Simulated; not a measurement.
**LiF: restoring forces**

Aim: deform LiF (atom 1 (Li) moved by (0.069, 0.069, 0.069) Å) and compute stress, forces and field gradients with LAPW, PAW and all-electron datasets made for the crystal.

Program: an electronic-structure code. Level of theory: DFT PBE, scalar-relativistic. These are calculated values, not measurements.

## Step 1: The starting structure

The structure is cubic, space group Fm-3m (No. 225). The conventional cell has a = 4.028 Å, b = 4.028 Å, c = 4.028 Å, α = 90.00°, β = 90.00°, γ = 90.00°. Around Li (site symmetry m-3m) lie 6 F at 2.01 Å. F (site symmetry m-3m) is surrounded by 6 Li at 2.01 Å.

As a file:

```
CELL_PARAMETERS angstrom
0.00000 2.01400 2.01400
2.01400 0.00000 2.01400
2.01400 2.01400 0.00000
ATOMIC_POSITIONS crystal
Li 0.00000 0.00000 0.00000
F 0.50000 0.50000 0.50000
```

Atoms are numbered in the order of the input: Li1, F2.

## Step 2: The deformed structure

Space group Fm-3m before, R3m after.

## Step 3: LAPW, all electrons

File input.yaml:

```yaml
crystal:
  lattice:
    - [0.0, 2.014, 2.014]
    - [2.014, 0.0, 2.014]
    - [2.014, 2.014, 0.0]
  atoms:
    - { symbol: Li, position: [0.0172000993, 0.0172000993, 0.0172000993] }
    - { symbol: F, position: [0.5, 0.5, 0.5] }
kpoints:
  mp_grid: { grid: [10, 10, 10] }
scf:
  occupations: { method: fermi_dirac, width: 0.03 }
hamiltonian:
  xc: pbe
  pseudopotentials: { kind: all_electron, lapw: { basis_error: 0.001 } }
output:
  forces: true
  stress: true
  eigenvalues: true
```

Command:

```bash
$ dft run input.yaml --threads 1 --pin off --max-ram 2048MiB --backend cpu --events-out ev --progress --plain --runs-dir out
```

The program printed (excerpt; [...] marks lines left out):

```text
LAPW: plane waves up to 8.972 Å⁻¹, error target 1.0e-3 eV per atom; small_component_spin mean_spin; Li in spheres of 0.867 Å, 3 of its electrons in bands, Dirac shells []; F in spheres of 1.081 Å, 7 of its electrons in bands, Dirac shells []
[...]
Pseudopotentials: kind: all_electron
Pseudopotential: Li, LAPW, valence charge 3, Koelling and Harmon's equation, gaussian nucleus
Pseudopotential: F, LAPW, valence charge 7, Koelling and Harmon's equation, gaussian nucleus
Functional definition: PBE
[...]
Crystal: 2 atoms, lattice volume = 16.338 Å³
Basis set: ecut = 306.67906640717825 eV, 181 PW (Γ), exchange–correlation at level 2
Bands: 9, of which v1, the nominal top of the filled ones, is band 5 counted from 1 (4 counted from 0)
Symmetry: 6 space group operations
Space group: R3m (ITA 160), of the structure as read, at distance tolerance 2.5e-5 Å
k-points: 116 of 1000 (time reversal used)
[...]
SCF iter   1: F=—  HF=-2927.068789 eV  |F-HF|=—  |Δ(HF+E_count)|=         —  Δρ=5.56e-2  dr2=4.66e-1  ethr=4.66e-3  ⟨swp⟩=2.0  Hψ=7310  notcnv=0
[...]
the basis was enlarged: its passes take 118.7 KiB over the memory plan, 1 of 1 planned eigensolver slots
[...]
SCF iter   6: F=-2926.576383 eV  HF=-2926.576383 eV  |F-HF|=1.34e-8  |Δ(HF+E_count)|=   1.13e-5  Δρ=1.19e-5  dr2=1.95e-8  ethr=5.94e-8  ⟨swp⟩=2.9  Hψ=2819  notcnv=0
[...]
SCF converged after 6 iterations
Free energy (F): -2926.576383 eV
[...]
E sigma→0 (E₀):  -2926.576383 eV
Fermi energy:    5.439504 eV
[...]
--- Forces (eV/Å), atoms counted from 1 ---
  atom   1  Li    -0.11034648    -0.11034648    -0.11034648
  atom   2  F      0.11033791     0.11033791     0.11033791
[...]
--- Stress (GPa, compression-positive) ---
        2.590202      -0.075785      -0.075785
       -0.075785       2.590202      -0.075785
       -0.075785      -0.075785       2.590202
  P = ⅓ Tr σ = 2.5902 GPa (25.902 kbar)
--- Band table (eV; the first three rows and the last of 116) ---
  k-point 0: bands = ["-39.9967", "-19.0992", "0.8525", "0.8525", "0.8797", "9.9159", "24.1782", "24.5445", "24.5445"]
[...]
```

It took 9.1 s on 1 thread of Arm Neoverse V2, shared host; peak memory 0.26 GiB.

This run gives: pressure 2.59 GPa; gap on the k mesh 9.04 eV; largest force 0.191 eV/Å.

## Step 4: PAW on the default files

Changes to input.yaml since step 3:

```diff
@@ -14,3 +14,3 @@
   xc: pbe
-  pseudopotentials: { kind: all_electron, lapw: { basis_error: 0.001 } }
+  pseudopotentials: { kind: paw }
 output:
@@ -19 +19,2 @@
   eigenvalues: true
+  efg: { contact_densities: true }
```

Command:

```bash
$ dft run input.yaml --threads 1 --pin off --max-ram 2048MiB --backend cpu --events-out ev --progress --plain --runs-dir out
```

The program printed (excerpt; [...] marks lines left out):

```text
[...]
Pseudopotentials: kind: paw
Pseudopotential: Li, paw, valence charge 3, recommended cutoff 420 eV (normal)
Pseudopotential: F, paw, valence charge 7, recommended cutoff 420 eV (normal)
[... 1 set-up line as earlier in the session ...]
[...]
Crystal: 2 atoms, lattice volume = 16.338 Å³
Basis set: ecut = 420 eV, 331 PW (Γ), exchange–correlation on 40×40×40 points (8 copies of the dense FFT grid, shifted against one another)
Bands: 9, of which v1, the nominal top of the filled ones, is band 5 counted from 1 (4 counted from 0)
[... 2 set-up lines as earlier in the session ...]
k-points: 116 of 1000 (time reversal used)
[...]
SCF iter   1: F=—  HF=-1016.156231 eV  |F-HF|=—  |Δ(HF+E_count)|=         —  Δρ=5.94e-4  dr2=1.04e-5  ethr=1.77e-3  ⟨swp⟩=5.7  Hψ=6522  notcnv=0
[...]
E sigma→0 (E₀):  -1016.156187 eV
Fermi energy:    5.577034 eV
[...]
--- Forces (eV/Å), atoms counted from 1 ---
  atom   1  Li    -0.10976714    -0.10976714    -0.10976714
  atom   2  F      0.10976974     0.10976974     0.10976974
[...]
--- Stress (GPa, compression-positive) ---
        2.690489      -0.075948      -0.075948
       -0.075948       2.690489      -0.075948
       -0.075948      -0.075948       2.690489
  P = ⅓ Tr σ = 2.6905 GPa (26.905 kbar)
--- PAW observables at the nuclei: V_zz in 10²¹ V/m², potentials from the cell's mean, atoms counted from 1 ---
  atom   1  Li V_zz =    +0.011567   η = 0.0000   by run symmetry: allowed
            electrostatic potential = -166.949787 V   contact ρ = 94.491291 e/Å³
  atom   2  F  V_zz =    -0.027003   η = 0.0000   by run symmetry: allowed
            electrostatic potential = -735.161074 V   contact ρ = 3125.737066 e/Å³
--- Band table (eV; the first three rows and the last of 116) ---
  k-point 0: bands = ["-39.8773", "-18.9745", "0.9787", "0.9787", "1.0058", "10.0642", "24.3153", "24.6801", "24.6801"]
[...]
```

Wall time 2 s (1 thread of Arm Neoverse V2, shared host); peak memory 0.29 GiB.

Result: pressure 2.69 GPa; gap on the k mesh 9.06 eV; largest force 0.190 eV/Å; Vzz Li1 0.01 (η = 0.00), F2 -0.03 (η = 0.00) (10²¹ V/m²).

## Step 5: All-electron PAW on datasets made for the crystal

Changes to input.yaml since step 4:

```diff
@@ -14,3 +14,3 @@
   xc: pbe
-  pseudopotentials: { kind: paw }
+  pseudopotentials: { kind: all_electron, datasets: crystal }
 output:
```

Command:

```bash
$ dft run input.yaml --threads 1 --pin off --max-ram 2048MiB --backend cpu --events-out ev --progress --plain --runs-dir out
```

The program printed (excerpt; [...] marks lines left out):

```text
[...]
[... 1 set-up line as earlier in the session ...]
Pseudopotential: Li, paw, valence charge 3, recommended cutoff 440 eV (normal), Koelling and Harmon's equation, gaussian nucleus
Pseudopotential: F, paw, valence charge 7, recommended cutoff 440 eV (normal), Koelling and Harmon's equation, gaussian nucleus
[... 1 set-up line as earlier in the session ...]
[...]
Crystal: 2 atoms, lattice volume = 16.338 Å³
Basis set: ecut = 440 eV, 331 PW (Γ), exchange–correlation on 40×40×40 points (8 copies of the dense FFT grid, shifted against one another)
Bands: 8, of which v1, the nominal top of the filled ones, is band 4 counted from 1 (3 counted from 0)
[... 2 set-up lines as earlier in the session ...]
k-points: 116 of 1000 (time reversal used)
[...]
--- Forces (eV/Å), atoms counted from 1 ---
  atom   1  Li    -0.11036865    -0.11036865    -0.11036865
  atom   2  F      0.11037464     0.11037464     0.11037464
[...]
--- Stress (GPa, compression-positive) ---
        2.590072      -0.075881      -0.075881
       -0.075881       2.590072      -0.075881
       -0.075881      -0.075881       2.590072
  P = ⅓ Tr σ = 2.5901 GPa (25.901 kbar)
  It holds what live shells' own plane waves past their cutoff add
--- PAW observables at the nuclei: V_zz in 10²¹ V/m², potentials from the cell's mean, atoms counted from 1 ---
  atom   1  Li V_zz =    +0.011118   η = 0.0000   by run symmetry: allowed
            electrostatic potential = -166.953059 V   contact ρ = 94.499215 e/Å³
  atom   2  F  V_zz =    -0.026662   η = 0.0000   by run symmetry: allowed
            electrostatic potential = -735.159771 V   contact ρ = 3126.741363 e/Å³
--- Band table (eV; the first three rows and the last of 116) ---
  k-point 0: bands = ["-19.0988", "0.8528", "0.8528", "0.8800", "9.9165"]
[...]
```

Run time: 8.4 s. Hardware: 1 thread of Arm Neoverse V2, shared host; peak memory 0.46 GiB.

This run gives: pressure 2.59 GPa; gap on the k mesh 9.04 eV; largest force 0.191 eV/Å; Vzz Li1 0.01 (η = 0.00), F2 -0.03 (η = 0.00) (10²¹ V/m²).

## Step 6: Stress and forces compared

Stress (GPa, compression positive):

| method | xx | yy | zz | yz | xz | xy |
| --- | --- | --- | --- | --- | --- | --- |
| LAPW | 2.59 | 2.59 | 2.59 | -0.08 | -0.08 | -0.08 |
| PAW | 2.69 | 2.69 | 2.69 | -0.08 | -0.08 | -0.08 |
| crystal datasets | 2.59 | 2.59 | 2.59 | -0.08 | -0.08 | -0.08 |

Forces (eV/Å):

| atom | LAPW x | LAPW y | LAPW z | PAW x | PAW y | PAW z | crystal datasets x | crystal datasets y | crystal datasets z |
| --- | --- | --- | --- | --- | --- | --- | --- | --- | --- |
| Li1 | -0.110 | -0.110 | -0.110 | -0.110 | -0.110 | -0.110 | -0.110 | -0.110 | -0.110 |
| F2 | 0.110 | 0.110 | 0.110 | 0.110 | 0.110 | 0.110 | 0.110 | 0.110 | 0.110 |

| method | pressure (GPa) | gap on the k mesh (eV) | largest force (eV/Å) | Vzz Li1 (10²¹ V/m²) | Vzz F2 (10²¹ V/m²) | SCF cycles, by the record's count | time |
| --- | --- | --- | --- | --- | --- | --- | --- |
| LAPW | 2.59 | 9.04 | 0.191 | – | – | 6 | 9.1 s |
| PAW | 2.69 | 9.06 | 0.190 | 0.01 | -0.03 | 7 | 2 s |
| crystal datasets | 2.59 | 9.04 | 0.191 | 0.01 | -0.03 | 7 | 8.4 s |

## Step 7: What came out

```
                                 quantity                                           value
                                 pressure  LAPW 2.59, PAW 2.69, crystal datasets 2.59 GPa
largest shear or deviatoric stress (LAPW)                                        0.08 GPa
              force on Li1 along the move                                     -0.191 eV/Å
```

The force on Li1 points against the move, a stiffness of 1.59 eV/Å² with all periodic images moving together. No run of the undeformed cell stands beside it, so pressure and stress hold what the given cell had before the change, as far as its symmetry allows. PAW: stress within 0.11 GPa of LAPW, forces within 1 meV/Å. Crystal datasets: stress within 0.01 GPa of LAPW, forces within 1 meV/Å.
